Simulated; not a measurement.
# ScGa (Cmcm): convergence with wavefunction cutoff

Aim: find how far wavefunction cutoff must go before the results for ScGa settle, at LDA. This setting moves, with any that are tied to it; all else stays.

All numbers are computed with an electronic-structure code; they aren't measurements. Logs are shortened: lines on timing, memory, paths and dates and some standing lists are left out, and cuts for length are marked.

## 1. The crystal as given

The structure is orthorhombic, space group Cmcm (No. 63). The conventional cell has a = 4.022 Å, b = 10.205 Å, c = 3.895 Å, α = 90.00°, β = 90.00°, γ = 90.00°. Sc (site symmetry m2m) is surrounded by 7 Ga at 2.85 to 3.02 Å.

## 2. With wavefunction cutoff 200 eV

Contents of input.yaml:

```yaml
crystal:
  lattice:
    - [2.011, -5.1025, 0.0]
    - [2.011, 5.1025, 0.0]
    - [0.0, 0.0, 3.895]
  atoms:
    - { symbol: Ga, position: [0.417, 0.583, 0.25] }
    - { symbol: Ga, position: [0.583, 0.417, 0.75] }
    - { symbol: Sc, position: [0.138, 0.862, 0.25] }
    - { symbol: Sc, position: [0.862, 0.138, 0.75] }
hamiltonian:
  xc: lda
  pseudopotentials: { kind: paw_fr }
magnetization:
  noncollinear: true
  spin_orbit: true
kpoints:
  mp_grid: { grid: [6, 6, 6] }
scf:
  occupations: { method: gaussian, width: 0.1 }
output:
  forces: true
  stress: true
  eigenvalues: true
basis:
  ecutwfc: "200 eV"
```

Potentials or basis: built-in PAW.

Started as:

```sh
dft run input.yaml --threads 2 --pin off --max-ram 5632MiB --backend cpu --events-out ev --progress --plain --runs-dir out
```

It took 8 s on 2 threads of Arm Neoverse V2, shared host; peak memory 0.54 GiB.

Results:

* Free energy: -11573.2047 eV
* Pressure: -4.0 GPa
* Largest force: 0.091 eV/Å
* Band gap on the k mesh: none (metal or under the smearing width)

## 3. With wavefunction cutoff 250 eV

Changes to input.yaml since step 2:

```diff
@@ -25,2 +25,2 @@
 basis:
-  ecutwfc: "200 eV"
+  ecutwfc: "250 eV"
```

Potentials or basis: built-in PAW.

Started as:

```sh
dft run input.yaml --threads 2 --pin off --max-ram 5632MiB --backend cpu --events-out ev --progress --plain --runs-dir out
```

It took 9.6 s on 2 threads of Arm Neoverse V2, shared host; peak memory 0.59 GiB.

What came out:

```
Free energy            : -11591.5176 eV
Pressure               : -5.1 GPa
Largest force          : 0.283 eV/Å
Band gap on the k mesh : none (metal or under the smearing width)
```

## 4. With wavefunction cutoff 300 eV

Changes to input.yaml since step 3:

```diff
@@ -25,2 +25,2 @@
 basis:
-  ecutwfc: "250 eV"
+  ecutwfc: "300 eV"
```

Started as:

```sh
dft run input.yaml --threads 2 --pin off --max-ram 5632MiB --backend cpu --events-out ev --progress --plain --runs-dir out
```

Wall time 11 s (2 threads of Arm Neoverse V2, shared host); peak memory 0.63 GiB.

Results:

```yaml
Free_energy: -11594.4592 eV
Pressure: -5.3 GPa
Largest_force: 0.158 eV/Å
Band_gap_on_the_k_mesh: none (metal or under the smearing width)
```

## 5. With wavefunction cutoff 350 eV

Changes to input.yaml since step 4:

```diff
@@ -25,2 +25,2 @@
 basis:
-  ecutwfc: "300 eV"
+  ecutwfc: "350 eV"
```

Started as:

```sh
dft run input.yaml --threads 2 --pin off --max-ram 5632MiB --backend cpu --events-out ev --progress --plain --runs-dir out
```

Wall time 15 s (2 threads of Arm Neoverse V2, shared host); peak memory 0.69 GiB.

Results:

```yaml
Free_energy: -11594.7619 eV
Pressure: -5.3 GPa
Largest_force: 0.183 eV/Å
Band_gap_on_the_k_mesh: none (metal or under the smearing width)
```

## 6. With wavefunction cutoff 400 eV

Changes to input.yaml since step 5:

```diff
@@ -25,2 +25,2 @@
 basis:
-  ecutwfc: "350 eV"
+  ecutwfc: "400 eV"
```

Potentials or basis: built-in PAW.

Started as:

```sh
dft run input.yaml --threads 2 --pin off --max-ram 5632MiB --backend cpu --events-out ev --progress --plain --runs-dir out
```

Wall time 19 s (2 threads of Arm Neoverse V2, shared host); peak memory 0.75 GiB.

It converged, with:

- Free energy: -11594.7788 eV
- Pressure: -5.3 GPa
- Largest force: 0.189 eV/Å
- Band gap on the k mesh: none (metal or under the smearing width)

## 7. With wavefunction cutoff 450 eV

Changes to input.yaml since step 6:

```diff
@@ -25,2 +25,2 @@
 basis:
-  ecutwfc: "400 eV"
+  ecutwfc: "450 eV"
```

Started as:

```sh
dft run input.yaml --threads 2 --pin off --max-ram 5632MiB --backend cpu --events-out ev --progress --plain --runs-dir out
```

Run time: 20 s. Hardware: 2 threads of Arm Neoverse V2, shared host; peak memory 0.81 GiB.

Results (log left out):

```
Free energy            : -11594.7801 eV
Pressure               : -5.4 GPa
Largest force          : 0.189 eV/Å
Band gap on the k mesh : none (metal or under the smearing width)
```

## 8. With wavefunction cutoff 500 eV

Changes to input.yaml since step 7:

```diff
@@ -25,2 +25,2 @@
 basis:
-  ecutwfc: "450 eV"
+  ecutwfc: "500 eV"
```

Started as:

```sh
dft run input.yaml --threads 2 --pin off --max-ram 5632MiB --backend cpu --events-out ev --progress --plain --runs-dir out
```

Wall time 23 s (2 threads of Arm Neoverse V2, shared host); peak memory 0.87 GiB.

Results (log left out):

| Quantity | Value |
| --- | --- |
| Free energy | -11594.7807 eV |
| Pressure | -5.4 GPa |
| Largest force | 0.189 eV/Å |
| Band gap on the k mesh | none (metal or under the smearing width) |

## 9. With wavefunction cutoff 600 eV

Changes to input.yaml since step 8:

```diff
@@ -25,2 +25,2 @@
 basis:
-  ecutwfc: "500 eV"
+  ecutwfc: "600 eV"
```

Potentials or basis: built-in PAW.

Started as:

```sh
dft run input.yaml --threads 2 --pin off --max-ram 5632MiB --backend cpu --events-out ev --progress --plain --runs-dir out
```

Wall time 30 s (2 threads of Arm Neoverse V2, shared host); peak memory 1 GiB.

Results (log left out):

```yaml
Free_energy: -11594.7816 eV
Pressure: -5.4 GPa
Largest_force: 0.189 eV/Å
Band_gap_on_the_k_mesh: none (metal or under the smearing width)
```

## 10. With wavefunction cutoff 800 eV

Changes to input.yaml since step 9:

```diff
@@ -25,2 +25,2 @@
 basis:
-  ecutwfc: "600 eV"
+  ecutwfc: "800 eV"
```

Potentials or basis: built-in PAW.

Started as:

```sh
dft run input.yaml --threads 2 --pin off --max-ram 5632MiB --backend cpu --events-out ev --progress --plain --runs-dir out
```

What it wrote:

```text
Warning: RAYON_NUM_THREADS=2 ignored (pool sized by the plan → 2); use --threads N
Engine: dft, aarch64-unknown-linux-gnu
Pseudopotentials: kind: paw_fr
Pseudopotential: Ga, paw_fr, valence charge 13, recommended cutoff 420 eV (normal), Ga.paw#standard-fr
Pseudopotential: Sc, paw_fr, valence charge 11, recommended cutoff 420 eV (normal), Sc.paw#standard-fr
Functional definition: SPW92
  exchange = slater_x
  correlation = pw_c
non-collinear run that drives no moment, with spin-orbit: no starting moment large enough to seed its density (crystal.atoms[].spin), no starting occupations that ask for one, no magnetisation constraint and no magnetic field, so the semilocal B_xc is pinned to zero
Crystal: 4 atoms, lattice volume = 79.934 Å³
Basis set: ecut = 800 eV, 4103 PW (Γ)
Bands: 58, of which v1, the nominal top of the filled ones, is band 48 counted from 1 (47 counted from 0)
Symmetry: 8 space group operations + 8 with time reversal
Magnetic group: BNS 63.458 (UNI 556), of the structure as read, at distance tolerance 4.3e-5 Å
k-points: 52 of 216
Projection manifold: j_resolved (fully-relativistic pseudo-atomic orbitals)
Non-local potential: Ga, projectors of the file, l = 0: 2, l = 1: 4, l = 2: 6, l = 3: 2
Non-local potential: Sc, projectors of the file, l = 0: 3, l = 1: 4, l = 2: 6, l = 3: 2
PAW form: soft (Blöchl's): semilocal exchange-correlation on the pseudo side does not see the compensation charge
PAW frozen core: Ga, regenerated for the run's functional, and the local potential with it (the file was generated under x = pbe(κ = 0.804, μ = 0.2195149727645171), c = pbe(β = 0.06672455060314922))
PAW frozen core: Sc, regenerated for the run's functional, and the local potential with it (the file was generated under x = pbe(κ = 0.804, μ = 0.2195149727645171), c = pbe(β = 0.06672455060314922))
PAW one-centre angular grid: Ga, 590 points (default); XC on 64 Gauss nodes
PAW one-centre angular grid: Sc, 590 points (default); XC on 64 Gauss nodes
Initial density: superposition of atomic densities (chi_scale 0.1, normalization cell, long waves kept (reshape's long-wave potential 0.00 eV rms))
Initial wavefunctions: pseudopotential atomic-orbital guess
Functional: x = slater, c = lda
SCF iter   1: F=—  HF=-11595.262819 eV  |F-HF|=—  |Δ(HF+E_count)|=         —  Δρ=4.17e-2  dr2=1.22e0  dr2_m=0.00e0 (ungated)  ethr=3.10e-3  |M|=0.00e0 ∫|m|=0.00e0 μB  |m|>n=0.0e0 m-floor=0.0e0 τ_xc=0.0e0  β_m=0.30  ⟨swp⟩=6.1  Hψ=7322  notcnv=0
preconditioner: auto → Kerker (q_TF=auto, 2.506 Å⁻¹)  [metal: Δε(μ)=0.016 eV  Ē_g=10.277 eV  σ=0.100 eV  W_gap=0.09  n_scr=26 (ndim 8)  ℏωp=23.5 eV  f_vac=0.000  D(μ)=5.00/eV (n_scr^D=46)]
spin=Noncollinear: Kerker preconditioning applied to the charge; magnetization (m_x, m_y, m_z) channels mix plain (no charge-response kernel on spin).
SCF iter   2: F=—  HF=-11594.953123 eV  |F-HF|=—  |Δ(HF+E_count)|=   3.10e-1  Δρ=2.54e-2  dr2=4.93e-1  dr2_m=0.00e0 (ungated)  ethr=2.54e-3  |M|=0.00e0 ∫|m|=0.00e0 μB  |m|>n=0.0e0 m-floor=0.0e0 τ_xc=0.0e0  β_m=0.46  ⟨swp⟩=2.8  Hψ=2829  notcnv=0  defer=162
SCF iter   3: F=—  HF=-11594.803549 eV  |F-HF|=—  |Δ(HF+E_count)|=   1.50e-1  Δρ=1.12e-2  dr2=1.02e-1  dr2_m=0.00e0 (ungated)  ethr=1.03e-3  |M|=0.00e0 ∫|m|=0.00e0 μB  |m|>n=0.0e0 m-floor=0.0e0 τ_xc=0.0e0  β_m=0.57  ⟨swp⟩=3.6  Hψ=2429  notcnv=0  defer=174
SCF iter   4: F=—  HF=-11594.781679 eV  |F-HF|=—  |Δ(HF+E_count)|=   2.19e-2  Δρ=3.41e-3  dr2=5.97e-3  dr2_m=0.00e0 (ungated)  ethr=2.13e-4  |M|=0.00e0 ∫|m|=0.00e0 μB  |m|>n=0.0e0 m-floor=0.0e0 τ_xc=0.0e0  β_m=0.79  ⟨swp⟩=2.4  Hψ=2445  notcnv=0  defer=174
SCF iter   5: F=—  HF=-11594.783037 eV  |F-HF|=—  |Δ(HF+E_count)|=   1.36e-3  Δρ=6.15e-4  dr2=3.39e-4  dr2_m=0.00e0 (ungated)  ethr=1.24e-5  |M|=0.00e0 ∫|m|=0.00e0 μB  |m|>n=0.0e0 m-floor=0.0e0 τ_xc=0.0e0  β_m=0.73  ⟨swp⟩=2.0  Hψ=2417  notcnv=0  defer=174
SCF iter   6: F=—  HF=-11594.782950 eV  |F-HF|=—  |Δ(HF+E_count)|=   8.75e-5  Δρ=2.20e-4  dr2=7.40e-5  dr2_m=0.00e0 (ungated)  ethr=7.05e-7  |M|=0.00e0 ∫|m|=0.00e0 μB  |m|>n=0.0e0 m-floor=0.0e0 τ_xc=0.0e0  β_m=0.87  ⟨swp⟩=2.0  Hψ=2654  notcnv=0  defer=174
SCF iter   7: F=—  HF=-11594.783006 eV  |F-HF|=—  |Δ(HF+E_count)|=   5.68e-5  Δρ=5.69e-5  dr2=4.86e-6  dr2_m=0.00e0 (ungated)  ethr=1.54e-7  |M|=0.00e0 ∫|m|=0.00e0 μB  |m|>n=0.0e0 m-floor=0.0e0 τ_xc=0.0e0  β_m=0.93  ⟨swp⟩=2.0  Hψ=2331  notcnv=0  defer=174
SCF iter   8: F=—  HF=-11594.783005 eV  |F-HF|=—  |Δ(HF+E_count)|=   1.01e-6  Δρ=1.55e-5  dr2=1.74e-7  dr2_m=0.00e0 (ungated)  ethr=1.01e-8  |M|=0.00e0 ∫|m|=0.00e0 μB  |m|>n=0.0e0 m-floor=0.0e0 τ_xc=0.0e0  β_m=0.97  ⟨swp⟩=2.7  Hψ=2584  notcnv=0  defer=174
SCF iter   9: F=-11594.783005 eV  HF=-11594.783005 eV  |F-HF|=6.81e-9  |Δ(HF+E_count)|=   2.42e-8  Δρ=2.85e-6  dr2=7.41e-9  dr2_m=0.00e0 (ungated)  ethr=2.08e-10  |M|=0.00e0 ∫|m|=0.00e0 μB  |m|>n=0.0e0 m-floor=0.0e0 τ_xc=0.0e0  ⟨swp⟩=11.7  Hψ=8011  notcnv=0
SCF 1 converged in 9 iterations: F = -11594.783005 eV  dr2 = 7.41e-9
SCF converged after 9 iterations
Magnetization: |M| = 0.0000 μB,  M = (+0.0000, +0.0000, +0.0000) μB
Absolute magnetization: 0.0000 μB (∫|m|)
  site 0: m = (+0.0000, +0.0000, +0.0000) μB, |m| = 0.0000 μB  (R = 1.06 Å)
  site 1: m = (+0.0000, +0.0000, +0.0000) μB, |m| = 0.0000 μB  (R = 1.06 Å)
  site 2: m = (+0.0000, +0.0000, +0.0000) μB, |m| = 0.0000 μB  (R = 1.17 Å)
  site 3: m = (+0.0000, +0.0000, +0.0000) μB, |m| = 0.0000 μB  (R = 1.17 Å)
Free energy (F): -11594.783005 eV
Harris-Foulkes:  -11594.783005 eV  (|F-HF|=6.81e-9)
Internal energy: -11594.755992 eV  (E = F + TS)
E sigma→0 (E₀):  -11594.769499 eV
Entropy (-TS):   -0.027013 eV (-6.753 meV/atom)
Fermi energy:    9.791326 eV
--- Per-component energies (eV) ---
  E_band       = -377.273903
  E_kinetic    = 755.213631
  E_local      = -5414.542624  (includes V_loc(G=0)·N_el)
  E_nonlocal   = 1018.501700
  E_hartree    = 2345.143769
  E_xc         = -346.854823
  E_vxc        = -377.939147  (∫ρ·V_xc dr)
  E_paw        = -5638.194566  (= ΣΔE_a)
  E_vpaw       = -1048.798562  (= ΣTr[D̂ρ^β])
  E_aug_tail   = -0.000002  (compensation charges beyond the density's cutoff)
  E_ewald      = -4318.102419
  E_core_change = 4.079343  (= ΣΔE_core)
  E_smearing   = -0.027013  (= −TS)
  E_closure    = -0.000000  (closes the sum)
  Σ components = -11594.783005   (vs F -11594.783005, Δ=0.00e0)
--- Forces (eV/Å), atoms counted from 1 ---
  atom   1  Ga    -0.00000000    -0.18888203    -0.00000000
  atom   2  Ga     0.00000000     0.18888203     0.00000000
  atom   3  Sc    -0.00000000     0.02978967    -0.00000000
  atom   4  Sc     0.00000000    -0.02978967     0.00000000
  max |Σ_I F_I| component: 2.43e-17 eV/Å
--- Stress (GPa, compression-positive) ---
       -4.751000      -0.000000       0.000000
       -0.000000      -5.221499       0.000000
        0.000000       0.000000      -6.086051
  P = ⅓ Tr σ = -5.3528 GPa (-53.528 kbar)
--- Band table (eV; the first three rows and the last of 52) ---
  k-point 0: bands = ["-39.1488", "-39.1488", "-39.1257", "-39.1257", "-18.4257", "-18.4257", "-18.3470", "-18.3470", "-17.9386", "-17.9386", "-17.8809", "-17.8809", "-17.8474", "-17.8474", "-17.8119", "-17.8119", "-4.7305", "-4.7305", "-4.6778", "-4.6778", "-4.6290", "-4.6290", "-4.6248", "-4.6248", "-4.2535", "-4.2535", "-4.2158", "-4.2158", "-4.1763", "-4.1763", "-4.1121", "-4.1121", "-4.0691", "-4.0691", "-4.0382", "-4.0382", "0.8785", "0.8785", "5.4404", "5.4404", "8.0389", "8.0389", "9.4762", "9.4762", "9.6347", "9.6347", "10.1066", "10.1066", "10.5540", "10.5540", "11.0909", "11.0909", "11.3061", "11.3061", "11.8331", "11.8331", "12.1025", "12.1025"]
  k-point 1: bands = ["-39.1468", "-39.1468", "-39.1267", "-39.1267", "-18.4224", "-18.4224", "-18.3544", "-18.3544", "-17.9327", "-17.9327", "-17.8829", "-17.8829", "-17.8519", "-17.8519", "-17.8246", "-17.8246", "-4.7235", "-4.7235", "-4.6686", "-4.6686", "-4.6247", "-4.6247", "-4.6225", "-4.6225", "-4.2537", "-4.2537", "-4.2159", "-4.2159", "-4.1647", "-4.1647", "-4.1169", "-4.1169", "-4.0716", "-4.0716", "-4.0501", "-4.0501", "1.1649", "1.1649", "5.4880", "5.4880", "8.2253", "8.2253", "8.3131", "8.3131", "9.3644", "9.3644", "10.3902", "10.3902", "10.4168", "10.4168", "10.5791", "10.5791", "11.4530", "11.4530", "12.0433", "12.0433", "12.2541", "12.2541"]
  k-point 2: bands = ["-39.1415", "-39.1415", "-39.1299", "-39.1299", "-18.4123", "-18.4123", "-18.3733", "-18.3733", "-17.9158", "-17.9158", "-17.8839", "-17.8839", "-17.8639", "-17.8639", "-17.8546", "-17.8546", "-4.7010", "-4.7010", "-4.6610", "-4.6610", "-4.6171", "-4.6171", "-4.6145", "-4.6145", "-4.2461", "-4.2461", "-4.2191", "-4.2191", "-4.1480", "-4.1480", "-4.1253", "-4.1253", "-4.0820", "-4.0820", "-4.0685", "-4.0685", "2.0056", "2.0056", "4.8456", "4.8456", "7.5952", "7.5952", "8.7025", "8.7025", "9.2369", "9.2369", "9.6798", "9.6798", "9.8355", "9.8355", "10.0525", "10.0525", "12.0997", "12.0997", "12.4059", "12.4059", "12.4553", "12.4553"]
  k-point 51: bands = ["-39.1351", "-39.1351", "-39.1351", "-39.1351", "-18.4015", "-18.4015", "-18.4015", "-18.4015", "-17.9198", "-17.9198", "-17.9198", "-17.9198", "-17.8402", "-17.8402", "-17.8402", "-17.8402", "-4.6727", "-4.6727", "-4.6727", "-4.6727", "-4.6129", "-4.6129", "-4.6129", "-4.6129", "-4.2289", "-4.2289", "-4.2289", "-4.2289", "-4.1388", "-4.1388", "-4.1388", "-4.1388", "-4.0822", "-4.0822", "-4.0822", "-4.0822", "3.7932", "3.7932", "3.7932", "3.7932", "6.6965", "6.6965", "6.6965", "6.6965", "9.8397", "9.8397", "9.8397", "9.8397", "10.4210", "10.4210", "10.4210", "10.4210", "11.6407", "11.6407", "11.6407", "11.6407", "12.3742", "12.3742"]
```

It took 49 s on 2 threads of Arm Neoverse V2, shared host; peak memory 1.3 GiB.

What came out:

```yaml
Free_energy: -11594.7830 eV
Pressure: -5.4 GPa
Largest_force: 0.189 eV/Å
Band_gap_on_the_k_mesh: none (metal or under the smearing width)
```

## 11. Summary

```csv
wavefunction cutoff,"energy less the tightest run, at zero smearing (meV/atom)",pressure (GPa),largest force (eV/Å),SCF cycles,CPU time (s),peak memory (GiB)
200 eV,5394.44,-4.01,0.091,9,16,0.54
250 eV,816.39,-5.12,0.283,8,19,0.59
300 eV,80.95,-5.27,0.158,8,23,0.63
350 eV,5.28,-5.33,0.183,8,30,0.69
400 eV,1.05,-5.35,0.189,8,37,0.75
450 eV,0.73,-5.35,0.189,9,40,0.81
500 eV,0.57,-5.35,0.189,9,45,0.87
600 eV,0.35,-5.35,0.189,9,59,1
800 eV,0.00,-5.35,0.189,9,97,1.3
```

Against the tightest run, the energy stays within 1 meV/atom from 450 eV on; the pressure stays within 0.1 GPa from 300 eV on; the largest force stays within 0.005 eV/Å from 400 eV on. The tightest run that finished is the yardstick and may itself not be fully converged.

Caveats: the PAW data sets come from PBE, with cores solved anew for the run's functional, which leaves a small shift of forces and pressure.
